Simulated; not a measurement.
# GaN: varying the input, part 2 of 2

Aim: change settings of a sound input for GaN at random, sound and unsound, see how each run ends, and step back from each failure until it runs.

DFT PBE, scalar-relativistic, plane waves, PAW for the reference; the trials change it, as their inputs show. The steps go on from the part before.

These settings were drawn at random to show what each does; none of the numbers is a converged property of the crystal.

The input of step 2, to which the differences refer:

```yaml
crystal:
  lattice:
    - [0.0, 2.2535006075, 2.2535006075]
    - [2.2535006075, 0.0, 2.2535006075]
    - [2.2535006075, 2.2535006075, 0.0]
  atoms:
    - { symbol: Ga, position: [0.0, 0.0, 0.0] }
    - { symbol: "N", position: [0.75, 0.75, 0.75] }
basis:
  ecutwfc: 420
kpoints:
  mp_grid: { grid: [6, 6, 6] }
hamiltonian:
  xc: pbe
scf:
  occupations: { method: gaussian, width: 0.1 }
output:
  forces: true
  stress: true
  eigenvalues: true
```

## Step 6: Trial 4

input.yaml: that of step 2 with these lines changed.

```diff
@@ -15,3 +15,3 @@
 scf:
-  occupations: { method: gaussian, width: 0.1 }
+  occupations: { method: fermi_dirac, width: "0.01 Ry" }
 output:
```

Run with:

```sh
$ dft run input.yaml --threads 1 --pin off --max-ram 1331MiB --backend cpu --events-out ev --progress --plain --runs-dir out
```

The program printed:

```text
Warning: RAYON_NUM_THREADS=1 ignored (pool sized by the plan → 1); use --threads N
Engine: dft, x86_64-unknown-linux-gnu
Pseudopotentials: kind: paw
Pseudopotential: Ga, paw, valence charge 13, recommended cutoff 420 eV (normal), Ga.paw
Pseudopotential: N, paw, valence charge 5, recommended cutoff 420 eV (normal), N.paw
Functional definition: PBE
  parameter kappa = 0.804
  parameter beta = 0.06672455060314922
  exchange = pbe_x(kappa = kappa, mu = beta*pi^2/3)
  correlation = pbe_c(beta = beta)
Crystal: 2 atoms, lattice volume = 22.888 Å³
Basis set: ecut = 420 eV, 459 PW (Γ), exchange–correlation on 48×48×48 points (8 copies of the dense FFT grid, shifted against one another)
Bands: 13, of which v1, the nominal top of the filled ones, is band 9 counted from 1 (8 counted from 0)
Symmetry: 24 space group operations
Space group: F-43m (ITA 216), of the structure as read, at distance tolerance 2.8e-5 Å
k-points: 16 of 216 (time reversal used)
Non-local potential: Ga, projectors of the file, l = 0: 2, l = 1: 2, l = 2: 3, l = 3: 1
Non-local potential: N, projectors of the file, l = 0: 2, l = 1: 2, l = 2: 1
PAW form: soft (Blöchl's): semilocal exchange-correlation on the pseudo side does not see the compensation charge
PAW one-centre angular grid: Ga, 590 points (default); XC on 64 Gauss nodes
PAW one-centre angular grid: N, 110 points (default); XC on 64 Gauss nodes
Initial density: superposition of atomic densities (neutral atoms: chi_scale 0, normalization atom), corrected by the library's trained network
Initial wavefunctions: pseudopotential atomic-orbital guess
Functional: x = pbe(κ = 0.804, μ = 0.2195149727645171), c = pbe(β = 0.06672455060314922)
SCF iter   1: F=—  HF=-4167.893294 eV  |F-HF|=—  |Δ(HF+E_count)|=         —  Δρ=6.43e-4  dr2=3.02e-5  ethr=1.77e-3  ⟨swp⟩=4.6  Hψ=1045  notcnv=0
preconditioner: auto → none  [insulator: Δε(μ)=1.714 eV  Ē_g=18.754 eV  σ=0.136 eV  W_gap=0.99  n_scr=8 (ndim 8)  ℏωp=32.9 eV  f_vac=0.001  D(μ)=0.00/eV (n_scr^D=0)  ε∞_Penn≈4.1]
SCF iter   2: F=—  HF=-4167.893572 eV  |F-HF|=—  |Δ(HF+E_count)|=   2.77e-4  Δρ=3.24e-4  dr2=6.88e-6  ethr=1.68e-7  ⟨swp⟩=2.9  Hψ=504  notcnv=0
SCF iter   3: F=—  HF=-4167.893613 eV  |F-HF|=—  |Δ(HF+E_count)|=   4.17e-5  Δρ=1.39e-4  dr2=1.35e-6  ethr=3.82e-8  ⟨swp⟩=2.0  Hψ=343  notcnv=0
SCF iter   4: F=—  HF=-4167.893623 eV  |F-HF|=—  |Δ(HF+E_count)|=   9.97e-6  Δρ=2.72e-5  dr2=1.38e-7  ethr=7.48e-9  ⟨swp⟩=2.0  Hψ=353  notcnv=0
iter 5 did not close the SCF: its close was put off for the readings that it lacked (scf_convergence_deferred on its scf_iter line)
SCF iter   5: F=-4167.893623 eV  HF=-4167.893623 eV  |F-HF|=1.82e-9  |Δ(HF+E_count)|=   1.40e-7  Δρ=1.01e-5  dr2=8.50e-9  ethr=7.66e-10  ⟨swp⟩=2.0  Hψ=352  notcnv=0
SCF iter   6: F=-4167.893623 eV  HF=-4167.893623 eV  |F-HF|=2.55e-11  |Δ(HF+E_count)|=  1.65e-10  Δρ=1.01e-6  dr2=8.55e-11  ethr=4.72e-11  ⟨swp⟩=1.8  Hψ=664  notcnv=0
SCF 1 converged in 6 iterations: F = -4167.893623 eV  dr2 = 8.55e-11
SCF converged after 6 iterations
Free energy (F): -4167.893623 eV
Harris-Foulkes:  -4167.893623 eV  (|F-HF|=2.55e-11)
Internal energy: -4167.893535 eV  (E = F + TS)
E sigma→0 (E₀):  -4167.893579 eV
Entropy (-TS):   -0.000088 eV (-0.044 meV/atom)
Fermi energy:    10.633503 eV
--- Per-component energies (eV) ---
  E_band       = -5.613119
  E_kinetic    = 247.156173
  E_local      = -1949.991352  (includes V_loc(G=0)·N_el)
  E_nonlocal   = 474.313230
  E_hartree    = 897.151896
  E_xc         = -128.813031
  E_vxc        = -134.155650  (∫ρ·V_xc dr)
  E_paw        = -2120.275637  (= ΣΔE_a)
  E_vpaw       = -437.239079  (= ΣTr[D̂ρ^β])
  E_aug_tail   = 0.000139  (compensation charges beyond the density's cutoff)
  E_ewald      = -1587.434954
  E_smearing   = -0.000088  (= −TS)
  E_closure    = -0.000000  (closes the sum)
  Σ components = -4167.893623   (vs F -4167.893623, Δ=0.00e0)
--- Forces (eV/Å), atoms counted from 1 ---
  atom   1  Ga    -0.00000000     0.00000000     0.00000000
  atom   2  N      0.00000000    -0.00000000    -0.00000000
  max |Σ_I F_I| component: 4.63e-18 eV/Å
--- Stress (GPa, compression-positive) ---
        4.988741      -0.000000      -0.000000
       -0.000000       4.988741       0.000000
       -0.000000       0.000000       4.988741
  P = ⅓ Tr σ = 4.9887 GPa (49.887 kbar)
--- Band table (eV; the first three rows and the last of 16) ---
  k-point 0: bands = ["-6.2777", "-3.8373", "-3.8373", "-3.8373", "-3.5204", "-3.5204", "9.6548", "9.6548", "9.6548", "11.3697", "19.9619", "19.9619", "19.9619"]
  k-point 1: bands = ["-5.9972", "-3.8036", "-3.8036", "-3.7071", "-3.5219", "-3.5219", "7.3697", "9.3839", "9.3839", "12.9814", "18.9169", "20.3164", "20.3164"]
  k-point 2: bands = ["-5.5375", "-3.7589", "-3.7589", "-3.4998", "-3.4998", "-3.0358", "4.2958", "8.9032", "8.9032", "14.1148", "18.2920", "20.2850", "20.2850"]
  k-point 15: bands = ["-5.2253", "-3.7079", "-3.6349", "-3.5282", "-3.4812", "-1.6127", "3.8235", "6.2244", "6.2262", "14.9505", "17.5611", "20.9577", "21.0055"]
```

Wall time 2.3 s (1 thread of an x86-64 CPU, shared host); peak memory 0.28 GiB.

The run converges in 6 SCF iterations on 16 irreducible k-points: energy 0.02 meV per atom above the reference, pressure 4.99 GPa, gap between the k-points 1.71 eV.

## Step 7: Trial 5

input.yaml: that of step 2 with these lines changed.

```diff
@@ -13,5 +13,7 @@
 hamiltonian:
-  xc: pbe
+  xc: rpbe
 scf:
   occupations: { method: gaussian, width: 0.1 }
+  convergence: { dr2_threshold: 0 }
+  max_iter: 87
 output:
```

Run with:

```sh
$ dft run input.yaml --threads 1 --pin off --max-ram 1331MiB --backend cpu --events-out ev --progress --plain --runs-dir out
```

The program printed:

```text
Error: invalid value for `scf.convergence.dr2_threshold`: must be finite and > 0; got 0 eV
```

Run time: 0.08 s. Hardware: 1 thread, shared host; peak memory 0.05 GiB.

The program refuses the input.

## Step 8: Trial 5, with the SCF limits set back

input.yaml: that of step 7 with these lines changed.

```diff
@@ -16,3 +16,2 @@
   occupations: { method: gaussian, width: 0.1 }
-  convergence: { dr2_threshold: 0 }
   max_iter: 87
```

Run with:

```sh
$ dft run input.yaml --threads 1 --pin off --max-ram 1331MiB --backend cpu --events-out ev --progress --plain --runs-dir out
```

The program printed (excerpt; [...] marks lines left out):

```text
[...]
SCF converged after 6 iterations
Free energy (F): -4174.909992 eV
[...]
E sigma→0 (E₀):  -4174.909992 eV
Fermi energy:    10.671621 eV
[...]
--- Forces (eV/Å), atoms counted from 1 ---
  atom   1  Ga    -0.00000000     0.00000000     0.00000000
  atom   2  N      0.00000000    -0.00000000     0.00000000
[...]
--- Stress (GPa, compression-positive) ---
        9.138066      -0.000000      -0.000000
       -0.000000       9.138066       0.000000
       -0.000000       0.000000       9.138066
  P = ⅓ Tr σ = 9.1381 GPa (91.381 kbar)
--- Band table (eV; the first three rows and the last of 16) ---
  k-point 0: bands = ["-6.1796", "-3.6918", "-3.6918", "-3.6918", "-3.3752", "-3.3752", "9.7921", "9.7921", "9.7921", "11.5449", "20.1727", "20.1727", "20.1727"]
[...]
```

Wall time 3.2 s (1 thread of an x86-64 CPU, shared host); peak memory 0.29 GiB.

The run converges in 6 SCF iterations on 16 irreducible k-points: pressure 9.14 GPa, gap between the k-points 1.75 eV.

## Step 9: Trial 6

File input.yaml:

```yaml
crystal:
  lattice:
    - [2.2535006075, 0.0, 2.2535006075]
    - [0.0, 2.2535006075, 2.2535006075]
    - [2.2535006075, 2.2535006075, 0.0]
  atoms:
    - { symbol: Ga, position: [0.0, 0.0, 0.0] }
    - { symbol: "N", position: [0.75, 0.75, 0.75] }
  symmetry: { time_reversal: false }
basis:
  ecutwfc: 360
kpoints:
  mp_grid: { grid: [2, 2, 2], shift: [0.5, 0.5, 0] }
hamiltonian:
  xc: pbe
  pseudopotentials: { kind: nc }
scf:
  occupations: { method: gaussian, width: 0.1 }
  mixing: { algorithm: broyden, beta: 0.16, preconditioner: none }
  max_iter: 61
output:
  forces: true
  stress: true
  eigenvalues: true
```

Run with:

```sh
$ dft run input.yaml --threads 1 --pin off --max-ram 1331MiB --backend cpu --events-out ev --progress --plain --runs-dir out
```

The program printed:

```text
Error: inconsistent input (crystal.symmetry.time_reversal, crystal.symmetry.detect): time_reversal: false is refused where crystal.symmetry.detect is not typed false — with detection left on, false cannot take time reversal from the run: detection, or the section that takes its place, decides whether it is kept; type detect: false (a key that needs symmetry detection or time reversal refuses this as the deck is read) to solve every point of the mesh, or of kpoints.list, by itself, or drop time_reversal
```

Wall time 0.03 s (1 thread, shared host); peak memory 0.05 GiB.

The program refuses the input.

## Step 10: Trial 6, with the structure set back

input.yaml: that of step 9 with these lines changed.

```diff
@@ -2,4 +2,4 @@
   lattice:
+    - [0.0, 2.2535006075, 2.2535006075]
     - [2.2535006075, 0.0, 2.2535006075]
-    - [0.0, 2.2535006075, 2.2535006075]
     - [2.2535006075, 2.2535006075, 0.0]
```

Run with:

```sh
$ dft run input.yaml --threads 1 --pin off --max-ram 1331MiB --backend cpu --events-out ev --progress --plain --runs-dir out
```

The program printed:

```text
Error: inconsistent input (crystal.symmetry.time_reversal, crystal.symmetry.detect): time_reversal: false is refused where crystal.symmetry.detect is not typed false — with detection left on, false cannot take time reversal from the run: detection, or the section that takes its place, decides whether it is kept; type detect: false (a key that needs symmetry detection or time reversal refuses this as the deck is read) to solve every point of the mesh, or of kpoints.list, by itself, or drop time_reversal
```

It took 0.04 s on 1 thread, shared host; peak memory 0.05 GiB.

The program refuses the input.

## Step 11: Trial 6, with the symmetry keys set back

input.yaml: that of step 10 with these lines changed.

```diff
@@ -8,3 +8,2 @@
     - { symbol: "N", position: [0.75, 0.75, 0.75] }
-  symmetry: { time_reversal: false }
 basis:
```

Run with:

```sh
$ dft run input.yaml --threads 1 --pin off --max-ram 1331MiB --backend cpu --events-out ev --progress --plain --runs-dir out
```

The program printed (excerpt; [...] marks lines left out):

```text
Warning: basis.ecutwfc = 360 eV is below the records' recommended 1240 eV, and the density's cutoff is lower with it unless basis.ecutrho_ratio is high enough to keep the records' density cutoff: compare with a run at a higher cutoff
Warning: crystal.symmetry: narrowed to the stabiliser of the k-point mesh — unitary ops 24 → 8; excluded 16 operations that carry a point of the 2×2×2 mesh (shift [0.5, 0.5, 0]) off the mesh (the run samples exactly the mesh kpoints.mp_grid names, as under crystal.symmetry.detect: false, [...]
Warning: RAYON_NUM_THREADS=1 ignored (pool sized by the plan → 1); use --threads N
[...]
Pseudopotentials: kind: nc
Pseudopotential: Ga, nc, valence charge 13, recommended cutoff 1088.45545 eV (normal), Ga.nc.paw
Pseudopotential: N, nc, valence charge 5, recommended cutoff 1240 eV (normal), N.nc.paw
Functional definition: PBE
[...]
Crystal: 2 atoms, lattice volume = 22.888 Å³
Basis set: ecut = 360 eV, 339 PW (Γ), exchange–correlation on 40×40×40 points (8 copies of the dense FFT grid, shifted against one another)
Bands: 13, of which v1, the nominal top of the filled ones, is band 9 counted from 1 (8 counted from 0)
Symmetry: 8 space group operations
k-points: 3 of 8
[...]
SCF iter   1: F=—  HF=-2239.569198 eV  |F-HF|=—  |Δ(HF+E_count)|=         —  Δρ=9.93e-1  dr2=7.93e1  ethr=3.10e-3  ⟨swp⟩=6.3  Hψ=286  notcnv=0
[...]
SCF iter  12: F=-2200.595548 eV  HF=-2200.595548 eV  |F-HF|=4.13e-8  |Δ(HF+E_count)|=   1.75e-7  Δρ=2.17e-5  dr2=6.04e-8  ethr=5.56e-10  ⟨swp⟩=3.7  Hψ=212  notcnv=0
[...]
SCF converged after 12 iterations
Stability not checked: this state was not tested for a lower state beside it, because the mixer in use, unlike msr1, does not test its closes by its own steps (another_mixer; see scf.mixing.algorithm and scf.lower_state_search)
Free energy (F): -2200.595548 eV
[...]
E sigma→0 (E₀):  -2200.595548 eV
Fermi energy:    13.136139 eV
[...]
--- Forces (eV/Å), atoms counted from 1 ---
  atom   1  Ga    -0.00000000    -0.00000000     0.00000000
  atom   2  N      0.00000000     0.00000000    -0.00000000
[...]
--- Stress (GPa, compression-positive) ---
       -2.057615       0.000000       0.000000
        0.000000      -2.057615      -0.000000
        0.000000      -0.000000     -41.554327
  P = ⅓ Tr σ = -15.2232 GPa (-152.232 kbar)
--- Band table (eV) ---
  k-point 0: bands = ["-5.3081", "-2.4222", "-2.4222", "-1.3863", "-1.0444", "-0.6738", "7.6781", "10.1781", "10.1781", "15.6708", "17.6516", "22.7054", "22.7054"]
[...]
```

Run time: 0.77 s. Hardware: 1 thread of an x86-64 CPU, shared host; peak memory 0.21 GiB.

The run converges in 12 SCF iterations on 3 irreducible k-points: pressure -15.22 GPa, gap between the k-points 5.07 eV. It warns that the cutoff lies under the recommended one; that the mesh lowers the symmetry.

## Step 12: Trial 7

File input.yaml:

```yaml
crystal:
  lattice:
    - [0.0047951375, 2.2575898965, 2.2749137323]
    - [2.2667117773, -0.009433157, 2.2891420268]
    - [2.2385731665, 2.2436795802, 0.0187054538]
  atoms:
    - { symbol: Ga, position: [0.0, 0.0, 0.0] }
    - { symbol: "N", position: [0.75, 0.75, 0.75] }
basis:
  ecutwfc: "0.4 keV"
kpoints:
  mp_grid: { grid: [6, 6, 6] }
hamiltonian:
  xc: pbe
  dispersion: d3bj
scf:
  occupations: { method: gaussian, width: 0.1 }
  max_iter: 69
output:
  forces: true
  stress: true
  eigenvalues: true
```

Run with:

```sh
$ dft run input.yaml --threads 1 --pin off --max-ram 1331MiB --backend cpu --events-out ev --progress --plain --runs-dir out
```

The program printed:

```text
Error: YAML parse error: error: line 10 column 12: unknown unit factor `keV`
  --> <input>:10:12
   |
 8 |     - { symbol: "N", position: [0.75, 0.75, 0.75] }
 9 | basis:
10 |   ecutwfc: "0.4 keV"
   |            ^ unknown unit factor `keV`
11 | kpoints:
12 |   mp_grid: { grid: [6, 6, 6] }
   |
```

It took 0.03 s on 1 thread, shared host; peak memory 0.05 GiB.

The program refuses the input.

## Step 13: Trial 7, with the wavefunction cutoff set back

input.yaml: that of step 12 with these lines changed.

```diff
@@ -9,3 +9,3 @@
 basis:
-  ecutwfc: "0.4 keV"
+  ecutwfc: 420
 kpoints:
```

Run with:

```sh
$ dft run input.yaml --threads 1 --pin off --max-ram 1331MiB --backend cpu --events-out ev --progress --plain --runs-dir out
```

The program printed:

```text
Warning: RAYON_NUM_THREADS=1 ignored (pool sized by the plan → 1); use --threads N
Engine: dft, x86_64-unknown-linux-gnu
Pseudopotentials: kind: paw
Pseudopotential: Ga, paw, valence charge 13, recommended cutoff 420 eV (normal), Ga.paw
Pseudopotential: N, paw, valence charge 5, recommended cutoff 420 eV (normal), N.paw
Functional definition: PBE
  parameter kappa = 0.804
  parameter beta = 0.06672455060314922
  exchange = pbe_x(kappa = kappa, mu = beta*pi^2/3)
  correlation = pbe_c(beta = beta)
Crystal: 2 atoms, lattice volume = 23.066 Å³
Basis set: ecut = 420 eV, 455 PW (Γ), exchange–correlation on 48×48×48 points (8 copies of the dense FFT grid, shifted against one another)
Bands: 13, of which v1, the nominal top of the filled ones, is band 9 counted from 1 (8 counted from 0)
Symmetry: 1 space group operations
Space group: P1 (ITA 1), of the structure as read, at distance tolerance 2.8e-5 Å
k-points: 112 of 216 (time reversal used)
Non-local potential: Ga, projectors of the file, l = 0: 2, l = 1: 2, l = 2: 3, l = 3: 1
Non-local potential: N, projectors of the file, l = 0: 2, l = 1: 2, l = 2: 1
PAW form: soft (Blöchl's): semilocal exchange-correlation on the pseudo side does not see the compensation charge
PAW one-centre angular grid: Ga, 590 points (default); XC on 64 Gauss nodes
PAW one-centre angular grid: N, 110 points (default); XC on 64 Gauss nodes
Initial density: superposition of atomic densities (neutral atoms: chi_scale 0, normalization atom), corrected by the library's trained network
Initial wavefunctions: pseudopotential atomic-orbital guess
Functional: x = pbe(κ = 0.804, μ = 0.2195149727645171), c = pbe(β = 0.06672455060314922)
SCF iter   1: F=—  HF=-4168.397465 eV  |F-HF|=—  |Δ(HF+E_count)|=         —  Δρ=6.44e-4  dr2=2.96e-5  ethr=1.77e-3  ⟨swp⟩=4.8  Hψ=7375  notcnv=0
preconditioner: auto → none  [insulator: Δε(μ)=1.616 eV  Ē_g=18.693 eV  σ=0.100 eV  W_gap=1.00  n_scr=8 (ndim 8)  ℏωp=32.8 eV  f_vac=0.001  D(μ)=0.00/eV (n_scr^D=0)  ε∞_Penn≈4.1]
SCF iter   2: F=—  HF=-4168.397734 eV  |F-HF|=—  |Δ(HF+E_count)|=   2.69e-4  Δρ=3.29e-4  dr2=7.02e-6  ethr=1.64e-7  ⟨swp⟩=2.9  Hψ=3567  notcnv=0
SCF iter   3: F=—  HF=-4168.397777 eV  |F-HF|=—  |Δ(HF+E_count)|=   4.30e-5  Δρ=1.33e-4  dr2=1.21e-6  ethr=3.90e-8  ⟨swp⟩=2.0  Hψ=2390  notcnv=0
SCF iter   4: F=—  HF=-4168.397786 eV  |F-HF|=—  |Δ(HF+E_count)|=   8.82e-6  Δρ=2.52e-5  dr2=1.20e-7  ethr=6.73e-9  ⟨swp⟩=2.0  Hψ=2464  notcnv=0
iter 5 did not close the SCF: its close was put off for the readings that it lacked (scf_convergence_deferred on its scf_iter line)
SCF iter   5: F=-4168.397786 eV  HF=-4168.397786 eV  |F-HF|=3.26e-9  |Δ(HF+E_count)|=   1.22e-7  Δρ=1.08e-5  dr2=1.01e-8  ethr=6.66e-10  ⟨swp⟩=2.0  Hψ=2464  notcnv=0
```

Run time: 5 s. Hardware: 1 thread of an x86-64 CPU, shared host.

It was stopped at the time limit.

The trial was not followed further.

## Step 14: Summary of the trials

This closing draws on all 2 parts.

```
trial                                                                                                        keys drawn  first outcome                          set back  last run, energy against the reference (per atom)  its CPU time
    1  the structure, the wavefunction cutoff, the k-points, the mixing, the occupations, the outputs asked, the solver      converged                              none                                           26.4 meV         3.4 s
    2                                                                                       the structure, the k-points      converged                              none                                           25.7 meV         1.4 s
    3                                   the band count, the wavefunction cutoff, the SCF limits, the k-points, the task      converged                              none                                            1.47 eV         6.2 s
    4                                                                                                   the occupations      converged                              none                                           0.02 meV         1.9 s
    5                                                                                    the SCF limits, the functional        refused                    the SCF limits                                                n/a         2.2 s
    6               the structure, the wavefunction cutoff, the k-points, the mixing, the potentials, the symmetry keys        refused  the structure, the symmetry keys                                                n/a        0.63 s
    7                                                 the structure, the dispersion correction, the wavefunction cutoff        refused           the wavefunction cutoff                                                n/a         4.6 s
```

Of the 7 drawn inputs in this table 4 converged at once. Energies (at zero smearing) are compared only where functional, U, dispersion, potentials, charge, fields and number of atoms are the reference's. The inputs are trials, many of them unsound on purpose. Their numbers show the effect of the settings and aren't properties of the material.
